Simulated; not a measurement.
# YSc3O6: properties of a relaxed candidate

This session takes a relaxed cell of YSc3O6 and sets out to get its elastic tensor and locate the band edges and the effective masses.

Method: DFT PBE, scalar-relativistic, plane waves, PAW.

1 further run of the same task is left out (set aside as unsound or not needed).

## 1. The starting structure

It takes space group R3 (No. 146, trigonal). Conventional cell: a = 5.473 Å, b = 5.473 Å, c = 14.475 Å, α = 90.00°, β = 90.00°, γ = 120.00°. Y (site symmetry 3) has 6 O at 2.21 to 2.38 Å as nearest neighbours. Sc (site symmetry 3) has 6 O at 2.08 to 2.21 Å as nearest neighbours. Around Sc (site symmetry 3) lie 6 O at 2.11 to 2.20 Å. Around Sc (site symmetry 3) lie 6 O at 2.06 to 2.22 Å. O (site symmetry 1) is surrounded by 3 Sc at 2.06 to 2.21 Å and 1 Y at 2.21 Å. Around O (site symmetry 1) lie 3 Sc at 2.08 to 2.22 Å and 1 Y at 2.38 Å.

As a file:

```xyz
10
Lattice="2.7364 1.5799 4.8251 -2.7364 1.5799 4.8251 0.0000 -3.1598 4.8251" Properties=species:S:1:pos:R:3 pbc="T T T"
Y     0.0000    0.0000    9.2089
Sc    0.0000    0.0000    5.1672
Sc    0.0000    0.0000    2.1004
Sc    0.0000    0.0000   12.3493
O     1.1587    1.7230    8.4448
O     1.8691   -0.1480    6.0722
O    -0.8064    1.6927    6.0722
O     0.9129   -1.8650    8.4448
O    -2.0715    0.1419    8.4448
O    -1.0627   -1.5447    6.0722
```

The cell was relaxed beforehand at this level, from a generated guess; it is a trial structure. At a tolerance of 0.02 Å it has space group R3 (No. 146); it has 12.52 Å³/atom, an uncorrected energy of -3.50 eV/atom over the elements and, on its mesh, gap 4.33 eV.

## 2. Elastic constants, atoms relaxed

Input file input.yaml:

```yaml
crystal:
  lattice:
    - [2.7362135687, 1.5797536404, 4.825777092]
    - [-2.7362135687, 1.5797536404, 4.825777092]
    - [0.0, -3.1595072809, 4.825777092]
  atoms:
    - { symbol: "Y", position: [0.6361392469, 0.6361392469, 0.6361392469] }
    - { symbol: Sc, position: [0.3569565629, 0.3569565629, 0.3569565629] }
    - { symbol: Sc, position: [0.1451499868, 0.1451499868, 0.1451499868] }
    - { symbol: Sc, position: [0.8530576254, 0.8530576254, 0.8530576254] }
    - { symbol: O, position: [0.976877223, 0.5535535253, 0.2198008525] }
    - { symbol: O, position: [0.7454804529, 0.0623577704, 0.4506267538] }
    - { symbol: O, position: [0.4506267538, 0.7454804529, 0.0623577704] }
    - { symbol: O, position: [0.5535535253, 0.2198008525, 0.976877223] }
    - { symbol: O, position: [0.2198008525, 0.976877223, 0.5535535253] }
    - { symbol: O, position: [0.0623577704, 0.4506267538, 0.7454804529] }
basis:
  ecutwfc: 420
kpoints:
  mp_grid: { grid: [6, 6, 6] }
hamiltonian:
  xc: pbe
scf:
  occupations: { method: fixed }
output:
  forces: true
  stress: true
  eigenvalues: true
  polarization: {}
elastic:
  mode: relaxed_ion
  stencil: two_point
```

The run is started by

```console
> dft run input.yaml --threads 4 --pin off --max-ram 8192MiB --backend cpu --events-out ev --progress --plain --runs-dir out
```

What it wrote:

```text
Warning: RAYON_NUM_THREADS=4 ignored (pool sized by the plan → 4); use --threads N
Engine: dft, x86_64-unknown-linux-gnu
Pseudopotentials: kind: paw
Pseudopotential: Y, paw, valence charge 11, recommended cutoff 420 eV (normal), Y.paw
Pseudopotential: Sc, paw, valence charge 11, recommended cutoff 420 eV (normal), Sc.paw
Pseudopotential: O, paw, valence charge 6, recommended cutoff 420 eV (normal), O.paw
Functional definition: PBE
  parameter kappa = 0.804
  parameter beta = 0.06672455060314922
  exchange = pbe_x(kappa = kappa, mu = beta*pi^2/3)
  correlation = pbe_c(beta = beta)
Crystal: 10 atoms, lattice volume = 125.158 Å³
Basis set: ecut = 420 eV, 2441 PW (Γ), exchange–correlation on 80×80×80 points (8 copies of the dense FFT grid, shifted against one another)
Bands: 50, of which v1, the nominal top of the filled ones, is band 40 counted from 1 (39 counted from 0)
Symmetry: 3 space group operations
Space group: R3 (ITA 146), of the structure as read, at distance tolerance 5.0e-5 Å
k-points: 40 of 216 (time reversal used)
Non-local potential: Y, projectors of the file, l = 0: 3, l = 1: 2, l = 2: 2, l = 3: 1
Non-local potential: Sc, projectors of the file, l = 0: 3, l = 1: 2, l = 2: 3, l = 3: 1
Non-local potential: O, projectors of the file, l = 0: 2, l = 1: 2, l = 2: 1
PAW form: soft (Blöchl's): semilocal exchange-correlation on the pseudo side does not see the compensation charge
PAW one-centre angular grid: Y, 590 points (default); XC on 64 Gauss nodes
PAW one-centre angular grid: Sc, 590 points (default); XC on 64 Gauss nodes
PAW one-centre angular grid: O, 110 points (default); XC on 64 Gauss nodes
Initial density: superposition of atomic densities (neutral atoms: chi_scale 0, normalization atom), corrected by the library's trained network
Initial wavefunctions: pseudopotential atomic-orbital guess
Functional: x = pbe(κ = 0.804, μ = 0.2195149727645171), c = pbe(β = 0.06672455060314922)
SCF iter   1: F=—  HF=-13680.951936 eV  |F-HF|=—  |Δ(HF+E_count)|=         —  Δρ=1.98e-3  dr2=2.33e-3  ethr=1.77e-3  ⟨swp⟩=3.1  Hψ=6757  notcnv=0  defer=217
preconditioner: auto → Resta (q_TF=auto, 2.532 Å⁻¹)  ε∞=3.8  [insulator: Δε(μ)=4.350 eV  Ē_g=16.968 eV  n_scr=26 (ndim 8)  ℏωp=28.2 eV  f_vac=0.017  ε∞_Penn≈3.8]
SCF iter   2: F=—  HF=-13680.952454 eV  |F-HF|=—  |Δ(HF+E_count)|=   5.18e-4  Δρ=9.83e-4  dr2=4.05e-4  ethr=2.92e-6  ⟨swp⟩=2.7  Hψ=3283  notcnv=0  defer=319
SCF iter   3: F=—  HF=-13680.952904 eV  |F-HF|=—  |Δ(HF+E_count)|=   4.50e-4  Δρ=4.76e-4  dr2=1.05e-4  ethr=5.06e-7  ⟨swp⟩=2.0  Hψ=2663  notcnv=0  defer=317
SCF iter   4: F=—  HF=-13680.953089 eV  |F-HF|=—  |Δ(HF+E_count)|=   1.85e-4  Δρ=6.23e-5  dr2=3.30e-6  ethr=1.31e-7  ⟨swp⟩=2.0  Hψ=2974  notcnv=0  defer=250
SCF iter   5: F=—  HF=-13680.953091 eV  |F-HF|=—  |Δ(HF+E_count)|=   1.96e-6  Δρ=2.55e-5  dr2=7.26e-7  ethr=4.13e-9  ⟨swp⟩=2.0  Hψ=3324  notcnv=0  defer=121
SCF iter   6: F=—  HF=-13680.953091 eV  |F-HF|=—  |Δ(HF+E_count)|=   6.30e-7  Δρ=1.93e-5  dr2=4.13e-7  ethr=9.07e-10  ⟨swp⟩=2.0  Hψ=2909  notcnv=0  defer=121
SCF iter   7: F=—  HF=-13680.953091 eV  |F-HF|=—  |Δ(HF+E_count)|=   1.30e-9  Δρ=3.81e-6  dr2=2.01e-8  ethr=5.16e-10  ⟨swp⟩=2.0  Hψ=2784  notcnv=0  defer=121
SCF iter   8: F=—  HF=-13680.953091 eV  |F-HF|=—  |Δ(HF+E_count)|=   2.51e-8  Δρ=1.08e-6  dr2=1.73e-9  ethr=2.51e-11  ⟨swp⟩=2.0  Hψ=2949  notcnv=0  defer=121
SCF iter   9: F=—  HF=-13680.953091 eV  |F-HF|=—  |Δ(HF+E_count)|=  9.79e-10  Δρ=2.67e-7  dr2=8.13e-11  ethr=2.16e-12  ⟨swp⟩=2.0  Hψ=3304  notcnv=0  defer=121
SCF iter  10: F=—  HF=-13680.953091 eV  |F-HF|=—  |Δ(HF+E_count)|=  8.00e-11  Δρ=8.28e-8  dr2=8.24e-12  ethr=1.02e-13 (applied; sched 1.00e-12)  ⟨swp⟩=2.0  Hψ=3150  notcnv=0  defer=121
SCF iter  11: F=—  HF=-13680.953091 eV  |F-HF|=—  |Δ(HF+E_count)|=  3.64e-12  Δρ=4.26e-8  dr2=1.94e-12  ethr=1.03e-14 (applied; sched 1.00e-12)  ⟨swp⟩=2.0  Hψ=3469  notcnv=0  defer=121
SCF iter  12: F=-13680.953091 eV  HF=-13680.953091 eV  |F-HF|=3.64e-12  |Δ(HF+E_count)|=  3.64e-12  Δρ=8.11e-9  dr2=8.31e-14  ethr=1.00e-12  ⟨swp⟩=11.5  Hψ=9473  notcnv=0
SCF 1 converged in 12 iterations: F = -13680.953091 eV  dr2 = 8.31e-14
relax step   1: F+E_penalty+E_count = -13680.95309146 eV  Δ(F+E_penalty+E_count) = +0.000e0 eV  max|allowed force component| = 9.605e-4 eV/Å  Δτ_max = 0.0000 Å  (12 SCF iters, accepted)
[... from here on, the SCF cycles and remarks between the steps are left out, and one step in 2 is shown ...]
relax step   2: F+E_penalty+E_count = -13680.95309151 eV  Δ(F+E_penalty+E_count) = -5.641e-8 eV  max|allowed force component| = 4.185e-4 eV/Å  Δτ_max = 0.0001 Å  (10 SCF iters, accepted)
relax step   4: F+E_penalty+E_count = -13680.95309153 eV  Δ(F+E_penalty+E_count) = -4.433e-9 eV  max|allowed force component| = 4.492e-5 eV/Å  Δτ_max = 0.0000 Å  (6 SCF iters, accepted)
relax step   2: F+E_penalty+E_count = -13680.95268573 eV  Δ(F+E_penalty+E_count) = -1.759e-5 eV  max|allowed force component| = 1.036e-2 eV/Å  Δτ_max = 0.0017 Å  (12 SCF iters, accepted)
relax step   4: F+E_penalty+E_count = -13680.95270997 eV  Δ(F+E_penalty+E_count) = +1.728e-6 eV  max|allowed force component| = 3.005e-3 eV/Å  Δτ_max = 0.0005 Å  (10 SCF iters, rejected (line search))
relax step   6: F+E_penalty+E_count = -13680.95271355 eV  Δ(F+E_penalty+E_count) = -1.186e-7 eV  max|allowed force component| = 5.554e-5 eV/Å  Δτ_max = 0.0001 Å  (8 SCF iters, accepted)
relax step   1: F+E_penalty+E_count = -13680.95263552 eV  Δ(F+E_penalty+E_count) = +0.000e0 eV  max|allowed force component| = 1.505e-2 eV/Å  Δτ_max = 0.0000 Å  (14 SCF iters, accepted)
relax step   3: F+E_penalty+E_count = -13680.95267672 eV  Δ(F+E_penalty+E_count) = -2.593e-5 eV  max|allowed force component| = 2.932e-3 eV/Å  Δτ_max = 0.0009 Å  (10 SCF iters, accepted)
relax step   5: F+E_penalty+E_count = -13680.95267861 eV  Δ(F+E_penalty+E_count) = -1.890e-6 eV  max|allowed force component| = 8.461e-4 eV/Å  Δτ_max = 0.0003 Å  (9 SCF iters, accepted)
relax step   7: F+E_penalty+E_count = -13680.95267879 eV  Δ(F+E_penalty+E_count) = -2.910e-11 eV  max|allowed force component| = 5.206e-5 eV/Å  Δτ_max = 0.0000 Å  (6 SCF iters, accepted)
relax step   1: F+E_penalty+E_count = -13680.95274001 eV  Δ(F+E_penalty+E_count) = +0.000e0 eV  max|allowed force component| = 2.444e-2 eV/Å  Δτ_max = 0.0000 Å  (13 SCF iters, accepted)
relax step   3: F+E_penalty+E_count = -13680.95279687 eV  Δ(F+E_penalty+E_count) = -4.330e-5 eV  max|allowed force component| = 6.926e-3 eV/Å  Δτ_max = 0.0011 Å  (10 SCF iters, accepted)
relax step   5: F+E_penalty+E_count = -13680.95280352 eV  Δ(F+E_penalty+E_count) = -6.652e-6 eV  max|allowed force component| = 1.514e-3 eV/Å  Δτ_max = 0.0006 Å  (10 SCF iters, accepted)
relax step   7: F+E_penalty+E_count = -13680.95280372 eV  Δ(F+E_penalty+E_count) = -3.554e-9 eV  max|allowed force component| = 6.584e-5 eV/Å  Δτ_max = 0.0000 Å  (7 SCF iters, accepted)
relax step   1: F+E_penalty+E_count = -13680.95273475 eV  Δ(F+E_penalty+E_count) = +0.000e0 eV  max|allowed force component| = 2.392e-2 eV/Å  Δτ_max = 0.0000 Å  (13 SCF iters, accepted)
relax step   3: F+E_penalty+E_count = -13680.95279025 eV  Δ(F+E_penalty+E_count) = -4.358e-5 eV  max|allowed force component| = 6.882e-3 eV/Å  Δτ_max = 0.0012 Å  (10 SCF iters, accepted)
relax step   5: F+E_penalty+E_count = -13680.95279690 eV  Δ(F+E_penalty+E_count) = -6.644e-6 eV  max|allowed force component| = 1.559e-3 eV/Å  Δτ_max = 0.0006 Å  (10 SCF iters, accepted)
relax step   7: F+E_penalty+E_count = -13680.95279711 eV  Δ(F+E_penalty+E_count) = -5.701e-9 eV  max|allowed force component| = 5.910e-5 eV/Å  Δτ_max = 0.0000 Å  (7 SCF iters, accepted)
relax step   1: F+E_penalty+E_count = -13680.95301043 eV  Δ(F+E_penalty+E_count) = +0.000e0 eV  max|allowed force component| = 1.347e-2 eV/Å  Δτ_max = 0.0000 Å  (12 SCF iters, accepted)
relax step   3: F+E_penalty+E_count = -13680.95303564 eV  Δ(F+E_penalty+E_count) = -5.338e-6 eV  max|allowed force component| = 2.809e-3 eV/Å  Δτ_max = 0.0004 Å  (9 SCF iters, accepted)
relax step   5: F+E_penalty+E_count = -13680.95303748 eV  Δ(F+E_penalty+E_count) = -1.839e-6 eV  max|allowed force component| = 7.325e-4 eV/Å  Δτ_max = 0.0003 Å  (8 SCF iters, accepted)
relax step   7: F+E_penalty+E_count = -13680.95303760 eV  Δ(F+E_penalty+E_count) = -5.946e-9 eV  max|allowed force component| = 6.249e-5 eV/Å  Δτ_max = 0.0000 Å  (7 SCF iters, accepted)
relax step   1: F+E_penalty+E_count = -13680.95303083 eV  Δ(F+E_penalty+E_count) = +0.000e0 eV  max|allowed force component| = 1.345e-2 eV/Å  Δτ_max = 0.0000 Å  (12 SCF iters, accepted)
relax step   3: F+E_penalty+E_count = -13680.95305613 eV  Δ(F+E_penalty+E_count) = -5.353e-6 eV  max|allowed force component| = 2.800e-3 eV/Å  Δτ_max = 0.0004 Å  (9 SCF iters, accepted)
relax step   5: F+E_penalty+E_count = -13680.95305795 eV  Δ(F+E_penalty+E_count) = -1.819e-6 eV  max|allowed force component| = 7.320e-4 eV/Å  Δτ_max = 0.0002 Å  (8 SCF iters, accepted)
relax step   7: F+E_penalty+E_count = -13680.95305807 eV  Δ(F+E_penalty+E_count) = -5.741e-9 eV  max|allowed force component| = 6.336e-5 eV/Å  Δτ_max = 0.0000 Å  (7 SCF iters, accepted)
relax step   8: F+E_penalty+E_count = -13680.95305807 eV  Δ(F+E_penalty+E_count) = -2.346e-10 eV  max|allowed force component| = 3.419e-5 eV/Å  Δτ_max = 0.0000 Å  (6 SCF iters, accepted)
[... 6 lines left out ...]
SCF 58 converged in 5 iterations: F = -13680.953058 eV  dr2 = 3.49e-14
NSCF: frozen V_eff on 113 k-points
NSCF: frozen V_eff on 42 k-points
SCF converged after 6 iterations
Free energy (F): -13680.953092 eV
Harris-Foulkes:  -13680.953092 eV  (|F-HF|=1.82e-12)
Internal energy: -13680.953092 eV  (E = F + TS)
E sigma→0 (E₀):  -13680.953092 eV
Fermi energy:    8.237691 eV
--- Per-component energies (eV) ---
  E_band       = -525.178483
  E_kinetic    = 2151.115201
  E_local      = -4787.473840  (includes V_loc(G=0)·N_el)
  E_nonlocal   = 571.666950
  E_hartree    = 1656.319423
  E_xc         = -939.178266
  E_vxc        = -1164.817277  (∫ρ·V_xc dr)
  E_paw        = -6635.729231  (= ΣΔE_a)
  E_vpaw       = -608.323095  (= ΣTr[D̂ρ^β])
  E_aug_tail   = 0.014727  (compensation charges beyond the density's cutoff)
  E_ewald      = -5697.688055
  E_smearing   = -0.000000  (= −TS)
  E_closure    = 0.000000  (closes the sum)
  Σ components = -13680.953092   (vs F -13680.953092, Δ=0.00e0)
--- Forces (eV/Å), atoms counted from 1 ---
  atom   1  Y      0.00000000     0.00000000     0.00000217
  atom   2  Sc     0.00000000     0.00000000    -0.00004496
  atom   3  Sc    -0.00000000    -0.00000000     0.00002341
  atom   4  Sc     0.00000000     0.00000000    -0.00003306
  atom   5  O      0.00001905     0.00003411    -0.00000623
  atom   6  O     -0.00000473     0.00000287     0.00002370
  atom   7  O     -0.00000012    -0.00000553     0.00002370
  atom   8  O      0.00002002    -0.00003356    -0.00000623
  atom   9  O     -0.00003907    -0.00000056    -0.00000623
  atom  10  O      0.00000485     0.00000266     0.00002370
  max |Σ_I F_I| component: 3.71e-8 eV/Å
--- Stress (GPa, compression-positive) ---
       -0.000778      -0.000000       0.000000
        0.000000      -0.000778       0.000000
        0.000000       0.000000      -0.000954
  P = ⅓ Tr σ = -0.0008 GPa (-0.008 kbar)
--- Band table (eV; the first three rows and the last of 40) ---
[... 4 lines left out ...]
--- Elastic constants: 3 strain directions × 2 members + reference (group order 3) ---
  dense FFT box of the reference and of every strained cell: 40×40×40
  strains applied: 11, 33, 23; error gains: componentwise 1.00 (the most a stress slope's error grows in a printed constant), spectral 1.41 (1 for all six strains in a standard setting)
  reference relaxed by the batch: 4 steps; max|allowed force component| 9.60e-4 eV/Å at the deck's positions, 4.49e-5 at the last accepted step, 4.50e-5 by the solve of record
  largest displacement 5.7e-5 Å; the constants are those of the deck's cell at these positions:
  atoms:
    - { symbol: Y, position: [0.6361390090565657, 0.6361390090565657, 0.6361390090565656] }
    - { symbol: Sc, position: [0.3569537869605644, 0.3569537869605644, 0.35695378696056446] }
    - { symbol: Sc, position: [0.14515175383306228, 0.14515175383306228, 0.14515175383306228] }
    - { symbol: Sc, position: [0.8530615387067401, 0.8530615387067401, 0.85306153870674] }
    - { symbol: O, position: [0.9768816309226945, 0.5535508313009985, 0.2197982937261203] }
    - { symbol: O, position: [0.7454828804549696, 0.06235470837526841, 0.45062556656301606] }
    - { symbol: O, position: [0.4506255665630159, 0.7454828804549696, 0.062354708375268464] }
    - { symbol: O, position: [0.5535508313009985, 0.21979829372612036, 0.9768816309226945] }
    - { symbol: O, position: [0.21979829372612042, 0.9768816309226944, 0.5535508313009985] }
    - { symbol: O, position: [0.06235470837526841, 0.450625566563016, 0.7454828804549696] }
  C = ∂σ_k/∂η_j (tension-positive GPa; Voigt order 11 22 33 23 13 12):
       290.140    139.350     97.567     11.307      8.186     -0.003
       139.350    290.140     97.567    -11.307     -8.186      0.003
        97.598     97.598    215.245      0.000     -0.000     -0.000
        11.306    -11.306      0.000     75.677     -0.002     -8.185
         8.185     -8.185      0.000      0.002     75.677     11.306
         0.003     -0.003     -0.000     -8.186     11.307     75.395
  reference stress σ⁰ (GPa):      0.001      0.001      0.001     -0.000     -0.000      0.000
  C* (energy form; C + prestress term) asymmetry max|C*_kj − C*_jk| = 3.190e-2 GPa — a small one proves nothing (zero by symmetry where the batch's group is 432, −43m or m−3m); a large one is finite-difference/SCF noise where every solve meets its electron count
  moduli (Voigt/Reuss/Hill, GPa): K = 162.73/156.29/159.51   G = 76.08/73.39/74.74   E = 193.92   ν = 0.297
  mechanically stable: yes (min eigenvalue of sym C = 61.58 GPa)
  e, the proper piezoelectric tensor (elastic.mode: relaxed_ion; C/m²; rows x y z; Voigt order 11 22 33 23 13 12):
      -0.37451    0.37451   -0.00000   -0.07214    0.28132   -0.04801
      -0.04801    0.04801   -0.00000    0.28132    0.07214    0.37451
       0.36021    0.36021    1.10749   -0.00000    0.00000    0.00000
  ±, each entry's uncertainty from the finite density of the strings (C/m²), an estimate: the size of the correction for it that the entry includes:
       0.00067    0.00067    0.00000    0.00024    0.00009    0.00019
       0.00019    0.00019    0.00000    0.00009    0.00024    0.00067
       0.00030    0.00030    0.00246    0.00000    0.00000    0.00000
  the group's symmetry takes up to 1.0e-4 C/m² out of the measured responses: error of the strings' finite density and of the mesh across them, as far as it breaks the symmetry (raise kpoints.mp_grid and any string_points); the largest step of a string from the reference is 0.001 rad
  strain η (Voigt 11):  stress-route row diagonal C_11 = 290.14 GPa, energy-path curvature d²(F+E_count+ΔE)/dδ²/Ω₀ = 290.09 GPa
         δ    σ_11 (GPa)             F (eV)   n_scf  n_hpsi   n_pw
    -2.000e-3      -0.5812      -13680.9527135       5   62373   2464   relax 7 steps, max|allowed force component| 4.84e-5 eV/Å
     2.000e-3       0.5794      -13680.9526788       5   71410   2468   relax 8 steps, max|allowed force component| 8.34e-6 eV/Å
  strain η (Voigt 33):  stress-route row diagonal C_33 = 215.24 GPa, energy-path curvature d²(F+E_count+ΔE)/dδ²/Ω₀ = 215.21 GPa
         δ    σ_33 (GPa)             F (eV)   n_scf  n_hpsi   n_pw
    -2.000e-3      -0.4307      -13680.9528037       5   25628   2464   relax 8 steps, max|allowed force component| 2.70e-5 eV/Å
     2.000e-3       0.4303      -13680.9527971       5   22330   2466   relax 8 steps, max|allowed force component| 3.37e-5 eV/Å
  strain η (Voigt 23):  stress-route row diagonal C_44 = 75.68 GPa, energy-path curvature d²(F+E_count+ΔE)/dδ²/Ω₀ = 75.73 GPa
         δ    σ_23 (GPa)             F (eV)   n_scf  n_hpsi   n_pw
    -2.000e-3      -0.1515      -13680.9530376       5   71867   2464   relax 8 steps, max|allowed force component| 3.31e-5 eV/Å
     2.000e-3       0.1512      -13680.9530581       5   72048   2464   relax 8 steps, max|allowed force component| 3.42e-5 eV/Å
--- Formal polarisation (Berry phase): one branch of a lattice of values; only differences between neighbouring runs are physical ---
  axis  mesh            electronic          ionic      p = total  spread (rad)  least overlap  resolved gap  δp at fixed H ≤   (phases in cycles; p mod 1; gap in eV; gap and δp judge the states as solved, not the mesh's step, its correction or the SCF's stop)
  b1    6×6×6           0.01689873    39.95653044    39.97342917      0.016283         0.9626        4.3692           4.4e-6
  b2    6×6×6           0.01689873    39.95653044    39.97342917      0.016283         0.9626        4.3692           4.4e-6
  b3    6×6×6           0.01689873    39.95653044    39.97342917      0.016283         0.9626        4.3692           4.4e-6
  quantum along a1:   0.04608637 e/Å² =    73.838509 µC/cm²
  quantum along a2:   0.04608637 e/Å² =    73.838509 µC/cm²
  quantum along a3:   0.04608637 e/Å² =    73.838509 µC/cm²
  P = (  0.00000000,  -0.00000000,   4.62383208) e/Å² = (    0.000000,    -0.000000,  7408.195716) µC/cm²  (mod the quanta)
```

Wall time 7.2 min (4 threads of Intel Xeon 6975P-C (Granite Rapids), shared host); peak memory 0.97 GiB.

Derived from the tensor and the density, 4.243 g/cm³, with v_l = √((B+4G/3)/ρ), v_t = √(G/ρ), v_m = [(2/v_t³+1/v_l³)/3]^(−1/3) and Θ = (ħ/k_B)·v_m·(6π²n/V)^(1/3):

| quantity | value |
| --- | --- |
| bulk modulus B | 159.5 GPa |
| shear modulus G | 74.7 GPa |
| B/G | 2.13 |
| universal anisotropy index | 0.22 |
| sound speeds v_l, v_t | 7816, 4197 m/s |
| Debye temperature Θ | 601 K |

Young's modulus by Cartesian direction:

```tsv
direction	E (GPa)
(1, 0, 0)	204
(0, 1, 0)	204
(0, 0, 1)	171
(1, 1, 0)	204
(1, 0, 1)	197
(0, 1, 1)	168
(1, 1, 1)	194
```

Proper relaxed-ion piezoelectric tensor e (C/m²; columns xx yy zz yz xz xy; signs follow the cell's orientation):

```
x   -0.37  0.37  0.00 -0.07  0.28 -0.05
y   -0.05  0.05  0.00  0.28  0.07  0.37
z    0.36  0.36  1.11  0.00  0.00  0.00
```

Strain coefficients d = e·C⁻¹ (pC/N):

```
x   -2.7  2.7  0.0 -0.3  4.5 -1.3
y   -0.7  0.7  0.0  4.5  0.3  5.4
z   -0.4 -0.4  5.5  0.0  0.0  0.0
```

[end of part 1 of 2]
